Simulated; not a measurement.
**TaHCl (quartet): from Hartree-Fock to the top rungs at distance Ta1–Cl2 = 3.154 Å, def2-SVP**

How much of the correlation energy of TaHCl (quartet) does each wave-function method recover here?

Method: def2-SVP, core rule «outside noble gas», up to 9 orbitals frozen; program: unnamed code, Gaussian basis.

To be run: UHF; CCSD(T) on ROHF; CCSD(T) on UHF; CISD; CCSDT(Q) on ROHF; CCSDT(Q) on UHF; CASSCF and MRCISD+Q, 5 electrons in 5 orbitals; CASSCF and NEVPT2, 5 electrons in 5 orbitals; CASSCF and NEVPT2, 13 electrons in 11 orbitals.

30 further runs of the same task are left out: 7 for a known fault of the program, 1 for a mislabelled method, 16 that didn't finish, 6 set aside as unsound or not needed.

### 1 The system

The geometry derives from a PBE0/def2-TZVP stationary point (not a proven minimum). One bond is set to the value named and the two fragments are kept rigid. No spin-orbit coupling is included. Elements past krypton take def2 core potentials.

3 atoms, charge 0, spin multiplicity 4.

Atoms are counted from 1 here; the program's logs count them from 0.

Bond lengths: Ta1–Cl2 3.154 Å, Ta1–H3 1.863 Å. Angles: Cl2–Ta1–H3 180.0°.

In the tables R marks a restricted open-shell determinant and U an unrestricted one; 'pair' is the active space of 5 electrons in 5 orbitals; 'valence' is the active space of 13 electrons in 11 orbitals; energies count from the table's Hartree-Fock row.

### 2 UHF

Input file in.yaml:

```yaml
crystal:
  periodic: [false, false, false]
  atoms:
    - {symbol: Ta, position_ang: [0.000000, 0.000000, 0.430500]}
    - {symbol: Cl, position_ang: [0.000000, 0.000000, -2.723500]}
    - {symbol: H, position_ang: [0.000000, 0.000000, 2.293000]}
basis:
  gaussian: {orbitals: def2-SVP}
magnetization: {spin_polarized: true, initial_magnetization: 3}
hamiltonian: {xc: hf}
output: {orbitals: {seedname: orbitals}}
```

On the command line:

```
$ dft run in.yaml --threads 1 --pin off --events-out ev --progress --plain --max-ram 2393MiB
```

Output:

```text
Functional definition: HF
  name "HF"
  cite "Fock, Z. Phys. 61, 126 (1930) doi:10.1007/BF01340294"
  parent pbe
  exchange = exact_x
  correlation = 0
528 factors; integrals over basis functions are off by at most 1.3e-3 eV
mean field evaluation 1: about -14043.1785 eV, gradient 1.8e1 eV
mean field evaluation 2: about -14043.2736 eV, gradient 1.8e1 eV
mean field evaluation 4: about -14046.3897 eV, gradient 2.4e0 eV
mean field evaluation 8: about -14046.5715 eV, gradient 2.9e-1 eV
mean field evaluation 16: about -14046.5751 eV, gradient 3.0e-3 eV
mean field evaluation 32: about -14047.4196 eV, gradient 5.4e0 eV
mean field evaluation 64: about -14047.0024 eV, gradient 2.0e-4 eV
mean field evaluation 96: about -14048.0959 eV, gradient 1.3e-1 eV
mean field evaluation 128: about -14046.7862 eV, gradient 1.0e0 eV
mean field evaluation 160: about -14047.8697 eV, gradient 7.0e-1 eV
mean field evaluation 192: about -14046.8645 eV, gradient 4.8e-1 eV
mean field evaluation 224: about -14046.8535 eV, gradient 2.3e-1 eV
mean field evaluation 256: about -14048.0502 eV, gradient 7.1e-1 eV
mean field evaluation 288: about -14046.4754 eV, gradient 7.6e0 eV
mean field evaluation 320: about -14046.0793 eV, gradient 7.8e-1 eV
mean field evaluation 352: about -14046.4007 eV, gradient 1.0e0 eV
mean field evaluation 384: about -14039.4915 eV, gradient 1.8e1 eV
mean field -14048.11443900 eV, -516.2586834793 hartree, gradient 2.4e-5 eV, S^2 3.766751; 9 other end points of the search recorded, 0 dependent functions left out
reference -14048.11443900 eV, -516.2586834793 hartree; 17, 14 occupied and 38, 41 virtual orbitals, 528 factors
Total energy: -14048.11443900 eV, -516.2586834793 hartree
```

It took 3.1 s on 1 thread of Arm Neoverse V2, shared host.

From the report: ⟨S²⟩ of the determinant 3.767 (pure quartet: 3.75).

### 3 CCSD(T) on ROHF

in.yaml, as its differences from that of step 2:

```diff
@@ -8,4 +8,4 @@
   gaussian: {orbitals: def2-SVP}
-magnetization: {spin_polarized: true, initial_magnetization: 3}
-hamiltonian: {xc: hf}
-output: {orbitals: {seedname: orbitals}}
+magnetization: {spin_polarized: false, initial_magnetization: 3}
+correlation: {method: ccsd_t, electrons: outside_noble_gas}
+output: {forces: true}
```

Same command.

Output (excerpt; [...] marks lines left out):

```text
Functional definition: HF
  name "HF"
  cite "Fock, Z. Phys. 61, 126 (1930) doi:10.1007/BF01340294"
  parent pbe
[...]
528 factors; integrals over basis functions are off by at most 1.3e-3 eV
[...]
mean field -14047.97162455 eV, -516.2534351451 hartree, gradient 1.1e-6 eV, S^2 3.750000; 28 other end points of the search recorded, 0 dependent functions left out
[...]
determinant -14047.97162455 eV, -516.2534351451 hartree, with singles and doubles -14053.81576921 eV, -516.4682034999 hartree
determinant -14047.93541524 eV, -516.2521044773 hartree, with singles and doubles -14053.82915573 eV, -516.4686954454 hartree
determinant -14047.61861829 eV, -516.2404624041 hartree, with singles and doubles -14053.48158132 eV, -516.4559223216 hartree
determinant -14047.53315686 eV, -516.2373217545 hartree, with singles and doubles -14053.43321564 eV, -516.4541449155 hartree
[...]
9 core orbitals not correlated: weight in the atoms' cores, before any rotation towards them, 0.999 or more for the frozen orbitals, at most 0.000 for the correlated occupied ones
reference -14047.93541524 eV, -516.2521044773 hartree; 8, 5 occupied and 38, 41 virtual orbitals, 528 factors
second order -5.13705934 eV of doubles, -0.01294340 eV of singles
cycle   1  -5.91645893 eV  change    1.6e-6 eV  update   3.8e-6
[...]
cycle   3  -5.91646108 eV  change   -8.1e-7 eV  update   1.5e-6
perturbative correction -0.15454967 eV, -0.0056795956 hartree
[...]
Total energy: -14054.00642598 eV, -516.4752100072 hartree
Atom 0 at     0.000000     0.000000     0.430500 Å, force     0.000000     0.000000    -2.148448 eV/Å
Atom 1 at     0.000000     0.000000    -2.723500 Å, force     0.000000    -0.000000     2.852905 eV/Å
Atom 2 at     0.000000     0.000000     2.293000 Å, force    -0.000000    -0.000000    -0.704457 eV/Å
Dipole moment:     0.000000    -0.000000     1.009940 e Å
```

Wall time 30 s (1 thread of Arm Neoverse V2, shared host).

From the report: correlation -6.0710 eV; T1 0.025; largest double amplitude 0.09.

### 4 CCSD(T) on UHF

in.yaml, as its differences from that of step 3:

```diff
@@ -8,3 +8,3 @@
   gaussian: {orbitals: def2-SVP}
-magnetization: {spin_polarized: false, initial_magnetization: 3}
+magnetization: {spin_polarized: true, initial_magnetization: 3}
 correlation: {method: ccsd_t, electrons: outside_noble_gas}
```

Launched as before.

Output (excerpt; [...] marks lines left out):

```text
Functional definition: HF
  name "HF"
  cite "Fock, Z. Phys. 61, 126 (1930) doi:10.1007/BF01340294"
  parent pbe
[...]
528 factors; integrals over basis functions are off by at most 1.3e-3 eV
[...]
mean field -14048.11443900 eV, -516.2586834793 hartree, gradient 2.5e-6 eV, S^2 3.766751; 22 other end points of the search recorded, 0 dependent functions left out
determinant -14048.11443900 eV, -516.2586834793 hartree, with singles and doubles -14053.90679935 eV, -516.4715487958 hartree
determinant -14048.06866593 eV, -516.2570013499 hartree, with singles and doubles -14053.91796135 eV, -516.4719589920 hartree
determinant -14047.78428203 eV, -516.2465504344 hartree, with singles and doubles -14053.57439656 eV, -516.4593332188 hartree
determinant -14047.68202130 eV, -516.2427924221 hartree, with singles and doubles -14053.52188985 eV, -516.4574036326 hartree
[...]
9 core orbitals not correlated: weight in the atoms' cores, before any rotation towards them, 0.999 or more for the frozen orbitals, at most 0.000 for the correlated occupied ones
reference -14048.06866593 eV, -516.2570013499 hartree; 8, 5 occupied and 38, 41 virtual orbitals, 528 factors
second order -5.11623303 eV of doubles, -0.00000000 eV of singles
cycle   1  -5.86929469 eV  change    1.3e-6 eV  update   3.2e-6
[...]
cycle   3  -5.86929619 eV  change   -6.7e-7 eV  update   1.3e-6
perturbative correction -0.15229373 eV, -0.0055966912 hartree
[...]
Total energy: -14054.09025584 eV, -516.4782906976 hartree
Atom 0 at     0.000000     0.000000     0.430500 Å, force    -0.000000     0.000000    -2.153596 eV/Å
Atom 1 at     0.000000     0.000000    -2.723500 Å, force    -0.000000     0.000000     2.854429 eV/Å
Atom 2 at     0.000000     0.000000     2.293000 Å, force    -0.000000    -0.000000    -0.700833 eV/Å
Dipole moment:    -0.000000    -0.000000     1.010657 e Å
```

It took 31 s on 1 thread of Arm Neoverse V2, shared host.

From the report: ⟨S²⟩ of the determinant 3.765 (pure quartet: 3.75); correlation -6.0216 eV; T1 0.022; largest double amplitude 0.09.

### 5 CISD

Input file in.yaml:

```yaml
crystal:
  periodic: [false, false, false]
  atoms:
    - {symbol: Ta, position_ang: [0.000000, 0.000000, 0.430500]}
    - {symbol: Cl, position_ang: [0.000000, 0.000000, -2.723500]}
    - {symbol: H, position_ang: [0.000000, 0.000000, 2.293000]}
basis:
  gaussian: {orbitals: def2-SVP}
magnetization: {spin_polarized: false, initial_magnetization: 3}
correlation: {active_space: {ras: {orbitals: [5, 3, 38], electrons: 13, max_holes: 2, max_particles: 2}, fixed_orbitals: true}}
```

The command is unchanged.

Output (excerpt; [...] marks lines left out):

```text
Functional definition: HF
  name "HF"
  cite "Fock, Z. Phys. 61, 126 (1930) doi:10.1007/BF01340294"
  parent pbe
[...]
528 factors; integrals over basis functions are off by at most 1.3e-3 eV
[...]
mean field -14047.97162455 eV, -516.2534351451 hartree, gradient 1.1e-6 eV, S^2 3.750000; 22 other end points of the search recorded, 0 dependent functions left out
reference -14047.97162455 eV, -516.2534351451 hartree; 17, 14 occupied and 38, 41 virtual orbitals, 528 factors
state -14053.39141169 eV, -516.4526086486 hartree
Total energy: -14053.39141169 eV, -516.4526086486 hartree
```

Run time: 23 s. Hardware: 1 thread of Arm Neoverse V2, shared host.

From the report: 240,646 determinants.

### 6 CCSDT(Q) on ROHF

in.yaml, as its differences from that of step 5:

```diff
@@ -9,2 +9,2 @@
 magnetization: {spin_polarized: false, initial_magnetization: 3}
-correlation: {active_space: {ras: {orbitals: [5, 3, 38], electrons: 13, max_holes: 2, max_particles: 2}, fixed_orbitals: true}}
+correlation: {method: ccsdt_q, electrons: outside_noble_gas}
```

Same command.

Output (excerpt; [...] marks lines left out):

```text
Functional definition: HF
  name "HF"
  cite "Fock, Z. Phys. 61, 126 (1930) doi:10.1007/BF01340294"
  parent pbe
[...]
947 factors; integrals over basis functions are off by at most 2.0e-7 eV
[...]
mean field -14047.97171993 eV, -516.2534386500 hartree, gradient 1.5e-6 eV, S^2 3.750000; 29 other end points of the search recorded, 0 dependent functions left out
[...]
determinant -14047.97171993 eV, -516.2534386500 hartree, with singles and doubles -14053.81588101 eV, -516.4682076086 hartree
determinant -14047.93550805 eV, -516.2521078883 hartree, with singles and doubles -14053.82926653 eV, -516.4686995174 hartree
determinant -14047.61872630 eV, -516.2404663735 hartree, with singles and doubles -14053.48170435 eV, -516.4559268427 hartree
determinant -14047.53326224 eV, -516.2373256273 hartree, with singles and doubles -14053.43333871 eV, -516.4541494383 hartree
[...]
determinant -14047.93550805 eV, -516.2521078883 hartree, with singles and doubles -14053.85198682 eV, -516.4695344728 hartree
determinant -14047.61872630 eV, -516.2404663735 hartree, with singles and doubles -14053.49409144 eV, -516.4563820600 hartree
determinant -14047.53326224 eV, -516.2373256273 hartree, with singles and doubles -14053.46824514 eV, -516.4554322259 hartree
[...]
9 core orbitals not correlated: weight in the atoms' cores, before any rotation towards them, 0.999 or more for the frozen orbitals, at most 0.000 for the correlated occupied ones
reference -14047.93550805 eV, -516.2521078883 hartree; 8, 5 occupied and 38, 41 virtual orbitals, 947 factors
second order -5.13708388 eV of doubles, -0.01294367 eV of singles
cycle   1  -5.62889953 eV  change   -4.8e-1 eV  update   8.6e-2
[...]
cycle  33  -6.11546418 eV  change    2.9e-7 eV  update   1.4e-6
perturbative correction -0.01432450 eV, -0.0005264158 hartree
Total energy: -14054.06529673 eV, -516.4773734672 hartree
```

Wall time 2.1 min (1 thread of Arm Neoverse V2, shared host); peak memory 1.3 GiB.

From the report: correlation -6.1298 eV; T1 0.029; largest double amplitude 0.13.

### 7 CCSDT(Q) on UHF

in.yaml, as its differences from that of step 6:

```diff
@@ -8,3 +8,3 @@
   gaussian: {orbitals: def2-SVP}
-magnetization: {spin_polarized: false, initial_magnetization: 3}
+magnetization: {spin_polarized: true, initial_magnetization: 3}
 correlation: {method: ccsdt_q, electrons: outside_noble_gas}
```

The command is unchanged.

Output (excerpt; [...] marks lines left out):

```text
Functional definition: HF
  name "HF"
  cite "Fock, Z. Phys. 61, 126 (1930) doi:10.1007/BF01340294"
  parent pbe
[...]
947 factors; integrals over basis functions are off by at most 2.0e-7 eV
[...]
mean field -14048.11453519 eV, -516.2586870141 hartree, gradient 2.8e-6 eV, S^2 3.766751; 22 other end points of the search recorded, 0 dependent functions left out
determinant -14048.11453519 eV, -516.2586870141 hartree, with singles and doubles -14053.90691146 eV, -516.4715529159 hartree
determinant -14048.06875929 eV, -516.2570047808 hartree, with singles and doubles -14053.91807209 eV, -516.4719630614 hartree
determinant -14047.78439069 eV, -516.2465544277 hartree, with singles and doubles -14053.57451928 eV, -516.4593377284 hartree
determinant -14047.68212750 eV, -516.2427963245 hartree, with singles and doubles -14053.52201243 eV, -516.4574081373 hartree
[...]
determinant -14048.06875929 eV, -516.2570047808 hartree, with singles and doubles -14053.93807265 eV, -516.4726980686 hartree
determinant -14047.78439069 eV, -516.2465544277 hartree, with singles and doubles -14053.58418204 eV, -516.4596928284 hartree
determinant -14047.68212750 eV, -516.2427963245 hartree, with singles and doubles -14053.55068782 eV, -516.4584619384 hartree
9 core orbitals not correlated: weight in the atoms' cores, before any rotation towards them, 0.999 or more for the frozen orbitals, at most 0.000 for the correlated occupied ones
reference -14048.06875929 eV, -516.2570047808 hartree; 8, 5 occupied and 38, 41 virtual orbitals, 947 factors
second order -5.11625674 eV of doubles, -0.00000000 eV of singles
cycle   1  -5.58691742 eV  change   -4.7e-1 eV  update   8.5e-2
[...]
cycle  32  -6.06322430 eV  change    3.3e-7 eV  update   1.2e-6
perturbative correction -0.01939420 eV, -0.0007127237 hartree
Total energy: -14054.15137779 eV, -516.4805368877 hartree
```

Wall time 1.9 min (1 thread of Arm Neoverse V2, shared host); peak memory 0.96 GiB.

From the report: ⟨S²⟩ of the determinant 3.765 (pure quartet: 3.75); correlation -6.0826 eV; T1 0.027; largest double amplitude 0.12.

(Part 1 of 2 ends here.)
